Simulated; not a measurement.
# CH3ClF radical: a barrier at many levels of theory, part 2 of 4

Gaussian basis. The steps go on from the part before.

## (8) B3LYP-D4/def2-TZVPP

The inputs:

r/in.yaml

```yaml
crystal:
  periodic: [false, false, false]
  atoms:
    - {symbol: H, position_ang: [-0.552984, -0.019353, -0.367707]}
    - {symbol: C, position_ang: [0.424667, 0.037770, 0.278084]}
    - {symbol: F, position_ang: [0.723456, -1.201664, 0.710342]}
    - {symbol: Cl, position_ang: [-1.979867, 0.065539, -1.341695]}
    - {symbol: H, position_ang: [0.187305, 0.699435, 1.112728]}
    - {symbol: H, position_ang: [1.197523, 0.418273, -0.391753]}
basis:
  gaussian: {orbitals: def2-TZVPP}
magnetization: {spin_polarized: true, initial_magnetization: 1}
hamiltonian: {xc: {name: B3LYP}, dispersion: d4}
```

ts/in.yaml

```yaml
crystal:
  periodic: [false, false, false]
  atoms:
    - {symbol: H, position_ang: [-0.690174, 0.020627, -0.467229]}
    - {symbol: C, position_ang: [0.481105, 0.039106, 0.315920]}
    - {symbol: F, position_ang: [0.719770, -1.206567, 0.709118]}
    - {symbol: Cl, position_ang: [-1.890759, 0.049476, -1.279679]}
    - {symbol: H, position_ang: [0.173486, 0.692564, 1.130340]}
    - {symbol: H, position_ang: [1.206673, 0.404795, -0.408470]}
basis:
  gaussian: {orbitals: def2-TZVPP}
magnetization: {spin_polarized: true, initial_magnetization: 1}
hamiltonian: {xc: {name: B3LYP}, dispersion: d4}
```

p/in.yaml

```yaml
crystal:
  periodic: [false, false, false]
  atoms:
    - {symbol: H, position_ang: [-1.020152, 0.011940, -0.687266]}
    - {symbol: C, position_ang: [0.660762, 0.035215, 0.437428]}
    - {symbol: F, position_ang: [0.882687, -1.213710, 0.819280]}
    - {symbol: Cl, position_ang: [-2.092990, 0.096365, -1.424470]}
    - {symbol: H, position_ang: [0.259527, 0.681082, 1.210300]}
    - {symbol: H, position_ang: [1.310264, 0.389108, -0.355271]}
basis:
  gaussian: {orbitals: def2-TZVPP}
magnetization: {spin_polarized: true, initial_magnetization: 1}
hamiltonian: {xc: {name: B3LYP}, dispersion: d4}
```

Each run has its own folder and the same command.

Command:

```sh
$ dft run in.yaml --threads 2 --pin off --events-out ev --progress --plain --max-ram 4352MiB
```

r printed, cut to the lines that bear on the results:

```text
Functional definition: B3LYP
  name "B3LYP"
  cite "Stephens, Devlin, Chabalowski & Frisch, J. Phys. Chem. 98, 11623 (1994) doi:10.1021/j100096a001"
  cite "Becke, Phys. Rev. A 38, 3098 (1988) doi:10.1103/PhysRevA.38.3098"
  cite "Lee, Yang & Parr, Phys. Rev. B 37, 785 (1988) doi:10.1103/PhysRevB.37.785"
  cite "Vosko, Wilk & Nusair, Can. J. Phys. 58, 1200 (1980) doi:10.1139/p80-159"
[...]
826 factors; their error is unknown
[...]
mean field -16326.20114084 eV, -599.9768256292 hartree, gradient 4.7e-5 eV, S^2 0.754911; 2 other end points of the search recorded, 0 dependent functions left out
reference -16326.20135873 eV, -599.9768336367 hartree; 18, 17 occupied and 128, 129 virtual orbitals, 826 factors
Total energy: -16326.29809074 eV, -599.9803884723 hartree
```

Log of ts, cut to the lines that bear on the results:

```text
[... 6 set-up lines as earlier in the session ...]
[...]
826 factors; their error is unknown
[...]
mean field -16326.09580765 eV, -599.9729547060 hartree, gradient 3.2e-5 eV, S^2 0.755644; 0 other end points of the search recorded, 0 dependent functions left out
reference -16326.09602303 eV, -599.9729626212 hartree; 18, 17 occupied and 128, 129 virtual orbitals, 826 factors
Total energy: -16326.20178045 eV, -599.9768491346 hartree
```

Log of p, cut to the lines that bear on the results:

```text
[... 6 set-up lines as earlier in the session ...]
[...]
826 factors; their error is unknown
[...]
mean field -16326.18137174 eV, -599.9760991283 hartree, gradient 1.1e-5 eV, S^2 0.753424; 0 other end points of the search recorded, 0 dependent functions left out
reference -16326.18159641 eV, -599.9761073849 hartree; 18, 17 occupied and 128, 129 virtual orbitals, 826 factors
Total energy: -16326.27289521 eV, -599.9794625537 hartree
```

Wall times: 3.5 s (r), 2.1 s (ts), 2 s (p) on 2 threads of Intel Xeon Platinum 8375C at 2.90GHz, shared host.

Barrier 9.3 kJ/mol; end less start +2.4 kJ/mol.

## (9) r2SCAN0-D4/def2-TZVPP

The same edit goes into each in.yaml of step 8 (r, ts, p):

```diff
-hamiltonian: {xc: {name: B3LYP}, dispersion: d4}
+hamiltonian: {xc: {name: r2SCAN0}, dispersion: d4}
```

Each run has its own folder and the same command.

Command:

```sh
$ dft run in.yaml --threads 2 --pin off --events-out ev --progress --plain --max-ram 4352MiB
```

Log of r, cut to the lines that bear on the results:

```text
Functional definition: r2SCAN0
  name "r2SCAN0"
  cite "Bursch, Neugebauer, Ehlert & Grimme, J. Chem. Phys. 156, 134105 (2022) doi:10.1063/5.0086040"
[... 3 set-up lines as earlier in the session ...]
[...]
838 factors; their error is unknown
[...]
mean field -16322.29641661 eV, -599.8333296607 hartree, gradient 2.1e-5 eV, S^2 0.760342; 4 other end points of the search recorded, 0 dependent functions left out
reference -16322.29642391 eV, -599.8333299287 hartree; 18, 17 occupied and 128, 129 virtual orbitals, 838 factors
Total energy: -16322.31427476 eV, -599.8339859355 hartree
```

ts printed, cut to the lines that bear on the results:

```text
[... 6 set-up lines as earlier in the session ...]
[...]
838 factors; their error is unknown
[...]
mean field -16322.28362481 eV, -599.8328595705 hartree, gradient 2.9e-5 eV, S^2 0.761050; 0 other end points of the search recorded, 0 dependent functions left out
reference -16322.28363209 eV, -599.8328598382 hartree; 18, 17 occupied and 128, 129 virtual orbitals, 838 factors
Total energy: -16322.30276649 eV, -599.8335630144 hartree
```

p printed, cut to the lines that bear on the results:

```text
[... 6 set-up lines as earlier in the session ...]
[...]
838 factors; their error is unknown
[...]
mean field -16322.41713420 eV, -599.8377659500 hartree, gradient 5.1e-5 eV, S^2 0.756411; 0 other end points of the search recorded, 0 dependent functions left out
reference -16322.41714178 eV, -599.8377662288 hartree; 18, 17 occupied and 128, 129 virtual orbitals, 838 factors
Total energy: -16322.43520420 eV, -599.8384300105 hartree
```

Times: 6.5 s (r), 4.1 s (ts), 3.3 s (p) on 2 threads of Intel Xeon Platinum 8375C at 2.90GHz, shared host.

At this level: barrier 1.1 kJ/mol, step energy -11.7 kJ/mol.

## (10) BHLYP-D4/def2-TZVPP

Each input of step 9 (r, ts, p) changes in the same lines:

```diff
-hamiltonian: {xc: {name: r2SCAN0}, dispersion: d4}
+hamiltonian: {xc: {name: BHLYP}, dispersion: d4}
```

One command serves all of them, each in its own folder.

Command:

```sh
$ dft run in.yaml --threads 2 --pin off --events-out ev --progress --plain --max-ram 4352MiB
```

Log of r, cut to the lines that bear on the results:

```text
Functional definition: BHLYP
  name "BHLYP"
  cite "Becke, J. Chem. Phys. 98, 1372 (1993) doi:10.1063/1.464304"
[... 2 set-up lines as earlier in the session ...]
[...]
917 factors; their error is unknown
[...]
mean field -16323.79364602 eV, -599.8883518265 hartree, gradient 3.6e-5 eV, S^2 0.760789; 4 other end points of the search recorded, 0 dependent functions left out
reference -16323.79379382 eV, -599.8883572580 hartree; 18, 17 occupied and 128, 129 virtual orbitals, 917 factors
Total energy: -16323.86119622 eV, -599.8908342506 hartree
```

Log of ts, cut to the lines that bear on the results:

```text
[... 5 set-up lines as earlier in the session ...]
[...]
917 factors; their error is unknown
[...]
mean field -16323.66831440 eV, -599.8837459746 hartree, gradient 1.8e-5 eV, S^2 0.763050; 0 other end points of the search recorded, 0 dependent functions left out
reference -16323.66845984 eV, -599.8837513192 hartree; 18, 17 occupied and 128, 129 virtual orbitals, 917 factors
Total energy: -16323.74213268 eV, -599.8864587463 hartree
```

p printed, cut to the lines that bear on the results:

```text
[... 5 set-up lines as earlier in the session ...]
[...]
917 factors; their error is unknown
[...]
mean field -16323.87446169 eV, -599.8913217475 hartree, gradient 1.7e-5 eV, S^2 0.755285; 0 other end points of the search recorded, 0 dependent functions left out
reference -16323.87461339 eV, -599.8913273223 hartree; 18, 17 occupied and 128, 129 virtual orbitals, 917 factors
Total energy: -16323.93863609 eV, -599.8936801131 hartree
```

They took 4.1 s (r), 2.6 s (ts), 2 s (p) on 2 threads of Intel Xeon Platinum 8375C at 2.90GHz, shared host.

At this level: barrier 11.5 kJ/mol, step energy -7.5 kJ/mol.

## (11) CAM-B3LYP-D4/def2-TZVPP

Each input of step 10 (r, ts, p) changes in the same lines:

```diff
-hamiltonian: {xc: {name: BHLYP}, dispersion: d4}
+hamiltonian: {xc: {name: CAM-B3LYP}, dispersion: d4}
```

Each run has its own folder and the same command.

Command:

```sh
$ dft run in.yaml --threads 2 --pin off --events-out ev --progress --plain --max-ram 4352MiB
```

r printed, cut to the lines that bear on the results:

```text
Functional definition: CAM-B3LYP
  name "CAM-B3LYP"
  cite "Yanai, Tew & Handy, Chem. Phys. Lett. 393, 51 (2004) doi:10.1016/j.cplett.2004.06.011"
  cite "Iikura, Tsuneda, Yanai & Hirao, J. Chem. Phys. 115, 3540 (2001) doi:10.1063/1.1383587"
[... 2 set-up lines as earlier in the session ...]
[...]
  # Exact exchange under (alpha + beta erf(omega r))/r, Becke's under what is left of 1/r.
[...]
826 factors; their error is unknown
174 factors; integrals over basis functions are off by at most 2.3e-5 eV
[...]
mean field -16324.70221663 eV, -599.9217411807 hartree, gradient 5.6e-5 eV, S^2 0.757326; 4 other end points of the search recorded, 0 dependent functions left out
reference -16324.70232334 eV, -599.9217451020 hartree; 18, 17 occupied and 128, 129 virtual orbitals, 826 factors
Total energy: -16324.75358648 eV, -599.9236289877 hartree
```

ts printed, cut to the lines that bear on the results:

```text
[... 6 set-up lines as earlier in the session ...]
[...]
  # Exact exchange under (alpha + beta erf(omega r))/r, Becke's under what is left of 1/r.
[...]
826 factors; their error is unknown
174 factors; integrals over basis functions are off by at most 1.8e-5 eV
[...]
mean field -16324.61670805 eV, -599.9185987984 hartree, gradient 4.3e-5 eV, S^2 0.758556; 0 other end points of the search recorded, 0 dependent functions left out
reference -16324.61681295 eV, -599.9186026530 hartree; 18, 17 occupied and 128, 129 virtual orbitals, 826 factors
Total energy: -16324.67244144 eV, -599.9206469625 hartree
```

p printed, cut to the lines that bear on the results:

```text
[... 6 set-up lines as earlier in the session ...]
[...]
  # Exact exchange under (alpha + beta erf(omega r))/r, Becke's under what is left of 1/r.
[...]
826 factors; their error is unknown
174 factors; integrals over basis functions are off by at most 2.2e-5 eV
[...]
mean field -16324.75509765 eV, -599.9236845221 hartree, gradient 1.1e-5 eV, S^2 0.753731; 0 other end points of the search recorded, 0 dependent functions left out
reference -16324.75520713 eV, -599.9236885457 hartree; 18, 17 occupied and 128, 129 virtual orbitals, 826 factors
Total energy: -16324.80504523 eV, -599.9255200618 hartree
```

Times: 4.4 s (r), 3.1 s (ts), 2.4 s (p) on 2 threads of Intel Xeon Platinum 8375C at 2.90GHz, shared host.

This gives 7.8 kJ/mol for the barrier and -5.0 kJ/mol for the step.

## (12) wB97X-V/def2-TZVPP

Each input of step 11 (r, ts, p) changes in the same lines:

```diff
-hamiltonian: {xc: {name: CAM-B3LYP}, dispersion: d4}
+hamiltonian: {xc: {name: wB97X-V}}
```

One command serves all of them, each in its own folder.

Command:

```sh
$ dft run in.yaml --threads 2 --pin off --events-out ev --progress --plain --max-ram 4352MiB
```

Log of r, cut to the lines that bear on the results:

```text
Functional definition: wB97X-V
  name "wB97X-V"
  cite "Mardirossian & Head-Gordon, Phys. Chem. Chem. Phys. 16, 9904 (2014) doi:10.1039/C3CP54374A"
[... 2 set-up lines as earlier in the session ...]
[...]
      + integral(e_c_pw_opposite_spin*poly(b97_u_opposite, cos0, cos1)) + vv10(b, c)
823 factors; their error is unknown
168 factors; integrals over basis functions are off by at most 5.8e-5 eV
[...]
mean field -16322.27421380 eV, -599.8325137222 hartree, gradient 5.1e-5 eV, S^2 0.757699; 4 other end points of the search recorded, 0 dependent functions left out
reference -16322.27421245 eV, -599.8325136727 hartree; 18, 17 occupied and 128, 129 virtual orbitals, 823 factors
Total energy: -16322.27421245 eV, -599.8325136727 hartree
```

ts printed, cut to the lines that bear on the results:

```text
[... 5 set-up lines as earlier in the session ...]
[...]
      + integral(e_c_pw_opposite_spin*poly(b97_u_opposite, cos0, cos1)) + vv10(b, c)
823 factors; their error is unknown
168 factors; integrals over basis functions are off by at most 5.6e-5 eV
[...]
mean field -16322.21465087 eV, -599.8303248250 hartree, gradient 6.5e-5 eV, S^2 0.758807; 0 other end points of the search recorded, 0 dependent functions left out
reference -16322.21464957 eV, -599.8303247774 hartree; 18, 17 occupied and 128, 129 virtual orbitals, 823 factors
Total energy: -16322.21464957 eV, -599.8303247774 hartree
```

Log of p, cut to the lines that bear on the results:

```text
[... 5 set-up lines as earlier in the session ...]
[...]
      + integral(e_c_pw_opposite_spin*poly(b97_u_opposite, cos0, cos1)) + vv10(b, c)
823 factors; their error is unknown
169 factors; integrals over basis functions are off by at most 5.7e-5 eV
[...]
mean field -16322.35920010 eV, -599.8356369114 hartree, gradient 2.4e-5 eV, S^2 0.753417; 0 other end points of the search recorded, 0 dependent functions left out
reference -16322.35919885 eV, -599.8356368655 hartree; 18, 17 occupied and 128, 129 virtual orbitals, 823 factors
Total energy: -16322.35919885 eV, -599.8356368655 hartree
```

Times: 8 s (r), 6 s (ts), 5.5 s (p) on 2 threads of Intel Xeon Platinum 8375C at 2.90GHz, shared host.

This gives 5.7 kJ/mol for the barrier and -8.2 kJ/mol for the step.

## (13) wB97M-V/def2-TZVPP

The same edit goes into each in.yaml of step 12 (r, ts, p):

```diff
-hamiltonian: {xc: {name: wB97X-V}}
+hamiltonian: {xc: {name: wB97M-V}}
```

The same command starts each run, in its folder.

Command:

```sh
$ dft run in.yaml --threads 2 --pin off --events-out ev --progress --plain --max-ram 4352MiB
```

r printed, cut to the lines that bear on the results:

```text
Functional definition: wB97M-V
  name "wB97M-V"
  cite "Mardirossian & Head-Gordon, J. Chem. Phys. 144, 214110 (2016) doi:10.1063/1.4952647"
[... 2 set-up lines as earlier in the session ...]
  # Of w^i u^j: cxij and so on, Table III.
[...]
  gx(w, u) = 1 - cx + cx01*u + cx10*w
[...]
      + integral(e_c_pw_mod_opposite_spin*gos(b97_w_opposite, b97_u_opposite)) + vv10(b, c)
823 factors; their error is unknown
168 factors; integrals over basis functions are off by at most 5.8e-5 eV
[...]
mean field -16323.31006530 eV, -599.8705805629 hartree, gradient 4.1e-5 eV, S^2 0.755198; 4 other end points of the search recorded, 0 dependent functions left out
reference -16323.31009957 eV, -599.8705818223 hartree; 18, 17 occupied and 128, 129 virtual orbitals, 823 factors
Total energy: -16323.31009957 eV, -599.8705818223 hartree
```

Log of ts, cut to the lines that bear on the results:

```text
[... 5 set-up lines as earlier in the session ...]
  # Of w^i u^j: cxij and so on, Table III.
[...]
  gx(w, u) = 1 - cx + cx01*u + cx10*w
[...]
      + integral(e_c_pw_mod_opposite_spin*gos(b97_w_opposite, b97_u_opposite)) + vv10(b, c)
823 factors; their error is unknown
168 factors; integrals over basis functions are off by at most 5.6e-5 eV
[...]
mean field -16323.24420979 eV, -599.8681604174 hartree, gradient 7.0e-5 eV, S^2 0.755989; 0 other end points of the search recorded, 0 dependent functions left out
reference -16323.24424384 eV, -599.8681616688 hartree; 18, 17 occupied and 128, 129 virtual orbitals, 823 factors
Total energy: -16323.24424384 eV, -599.8681616688 hartree
```

p printed, cut to the lines that bear on the results:

```text
[... 5 set-up lines as earlier in the session ...]
  # Of w^i u^j: cxij and so on, Table III.
[...]
  gx(w, u) = 1 - cx + cx01*u + cx10*w
[...]
      + integral(e_c_pw_mod_opposite_spin*gos(b97_w_opposite, b97_u_opposite)) + vv10(b, c)
823 factors; their error is unknown
169 factors; integrals over basis functions are off by at most 5.7e-5 eV
[...]
mean field -16323.42710445 eV, -599.8748816721 hartree, gradient 1.8e-5 eV, S^2 0.752883; 0 other end points of the search recorded, 0 dependent functions left out
reference -16323.42713974 eV, -599.8748829690 hartree; 18, 17 occupied and 128, 129 virtual orbitals, 823 factors
Total energy: -16323.42713974 eV, -599.8748829690 hartree
```

They took 9 s (r), 6.5 s (ts), 5.5 s (p) on 2 threads of Intel Xeon Platinum 8375C at 2.90GHz, shared host; peak memory 0.42 GiB.

At this level: barrier 6.4 kJ/mol, step energy -11.3 kJ/mol.

## (14) B2PLYP/def2-TZVPP

Each input of step 13 (r, ts, p) changes in the same lines:

```diff
-hamiltonian: {xc: {name: wB97M-V}}
+hamiltonian: {xc: {name: B2PLYP}}
```

Each run has its own folder and the same command.

Command:

```sh
$ dft run in.yaml --threads 2 --pin off --events-out ev --progress --plain --max-ram 4352MiB
```

Log of r, cut to the lines that bear on the results:

```text
Functional definition: B2PLYP
  name "B2PLYP"
  cite "Grimme, J. Chem. Phys. 124, 034108 (2006) doi:10.1063/1.2148954"
[... 2 set-up lines as earlier in the session ...]
[...]
874 factors; integrals over basis functions are off by at most 9.1e-4 eV
[...]
mean field -16314.05489257 eV, -599.5304592383 hartree, gradient 4.0e-6 eV, S^2 0.762249; 2 other end points of the search recorded, 0 dependent functions left out
7 core orbitals not correlated: weight in the atoms' cores, before any rotation towards them, 1.000 or more for the frozen orbitals, at most 0.000 for the correlated occupied ones
reference -16314.05503110 eV, -599.5304643291 hartree; 11, 10 occupied and 128, 129 virtual orbitals, 874 factors
second order -19.96235330 eV of doubles, -0.00000000 eV of singles
Total energy: -16319.44486649 eV, -599.7285371263 hartree
```

Output in ts, cut to the lines that bear on the results:

```text
[... 5 set-up lines as earlier in the session ...]
[...]
879 factors; integrals over basis functions are off by at most 1.1e-3 eV
[...]
mean field -16313.91909522 eV, -599.5254687777 hartree, gradient 2.4e-6 eV, S^2 0.764916; 0 other end points of the search recorded, 0 dependent functions left out
7 core orbitals not correlated: weight in the atoms' cores, before any rotation towards them, 1.000 or more for the frozen orbitals, at most 0.000 for the correlated occupied ones
reference -16313.91923129 eV, -599.5254737784 hartree; 11, 10 occupied and 128, 129 virtual orbitals, 879 factors
second order -20.17802242 eV of doubles, -0.00000000 eV of singles
Total energy: -16319.36729735 eV, -599.7256865131 hartree
```

Output in p, cut to the lines that bear on the results:

```text
[... 5 set-up lines as earlier in the session ...]
[...]
877 factors; integrals over basis functions are off by at most 7.8e-4 eV
[...]
mean field -16314.17932845 eV, -599.5350321727 hartree, gradient 7.2e-6 eV, S^2 0.756068; 0 other end points of the search recorded, 0 dependent functions left out
7 core orbitals not correlated: weight in the atoms' cores, before any rotation towards them, 1.000 or more for the frozen orbitals, at most 0.000 for the correlated occupied ones
reference -16314.17947045 eV, -599.5350373911 hartree; 11, 10 occupied and 128, 129 virtual orbitals, 877 factors
second order -19.77845811 eV of doubles, -0.00000000 eV of singles
Total energy: -16319.51965414 eV, -599.7312855219 hartree
```

They took 4 s (r), 3.5 s (ts), 2.9 s (p) on 2 threads of Intel Xeon Platinum 8375C at 2.90GHz, shared host.

This gives 7.5 kJ/mol for the barrier and -7.2 kJ/mol for the step.

## (15) PBE-QIDH/def2-TZVPP

The same edit goes into each in.yaml of step 14 (r, ts, p):

```diff
-hamiltonian: {xc: {name: B2PLYP}}
+hamiltonian: {xc: {name: PBE-QIDH}}
```

One command serves all of them, each in its own folder.

Command:

```sh
$ dft run in.yaml --threads 2 --pin off --events-out ev --progress --plain --max-ram 4352MiB
```

Output in r, cut to the lines that bear on the results:

```text
Functional definition: PBE-QIDH
  name "PBE-QIDH"
  cite "Brémond, Sancho-García, Pérez-Jiménez & Adamo, J. Chem. Phys. 141, 031101 (2014) doi:10.1063/1.4890314"
[... 1 set-up line as earlier in the session ...]
[...]
874 factors; integrals over basis functions are off by at most 9.1e-4 eV
[...]
mean field -16308.34802908 eV, -599.3207358732 hartree, gradient 5.0e-6 eV, S^2 0.766616; 2 other end points of the search recorded, 0 dependent functions left out
7 core orbitals not correlated: weight in the atoms' cores, before any rotation towards them, 1.000 or more for the frozen orbitals, at most 0.000 for the correlated occupied ones
reference -16308.34803838 eV, -599.3207362151 hartree; 11, 10 occupied and 128, 129 virtual orbitals, 874 factors
second order -18.55727552 eV of doubles, -0.00000000 eV of singles
Total energy: -16314.53379689 eV, -599.5480586474 hartree
```

Log of ts, cut to the lines that bear on the results:

```text
[... 4 set-up lines as earlier in the session ...]
[...]
879 factors; integrals over basis functions are off by at most 1.1e-3 eV
[...]
mean field -16308.25221775 eV, -599.3172148718 hartree, gradient 5.1e-6 eV, S^2 0.770327; 0 other end points of the search recorded, 0 dependent functions left out
7 core orbitals not correlated: weight in the atoms' cores, before any rotation towards them, 1.000 or more for the frozen orbitals, at most 0.000 for the correlated occupied ones
reference -16308.25222699 eV, -599.3172152114 hartree; 11, 10 occupied and 128, 129 virtual orbitals, 879 factors
second order -18.75952166 eV of doubles, -0.00000000 eV of singles
Total energy: -16314.50540087 eV, -599.5470151132 hartree
```

p printed, cut to the lines that bear on the results:

```text
[... 4 set-up lines as earlier in the session ...]
[...]
877 factors; integrals over basis functions are off by at most 7.8e-4 eV
[...]
mean field -16308.54931063 eV, -599.3281328339 hartree, gradient 6.0e-6 eV, S^2 0.757497; 0 other end points of the search recorded, 0 dependent functions left out
7 core orbitals not correlated: weight in the atoms' cores, before any rotation towards them, 1.000 or more for the frozen orbitals, at most 0.000 for the correlated occupied ones
reference -16308.54932027 eV, -599.3281331881 hartree; 11, 10 occupied and 128, 129 virtual orbitals, 877 factors
second order -18.42129759 eV of doubles, -0.00000000 eV of singles
Total energy: -16314.68975280 eV, -599.5537899214 hartree
```

They took 3.8 s (r), 2.9 s (ts), 2.8 s (p) on 2 threads of Intel Xeon Platinum 8375C at 2.90GHz, shared host.

This gives 2.7 kJ/mol for the barrier and -15.0 kJ/mol for the step.

(Continued in part 3 of 4.)
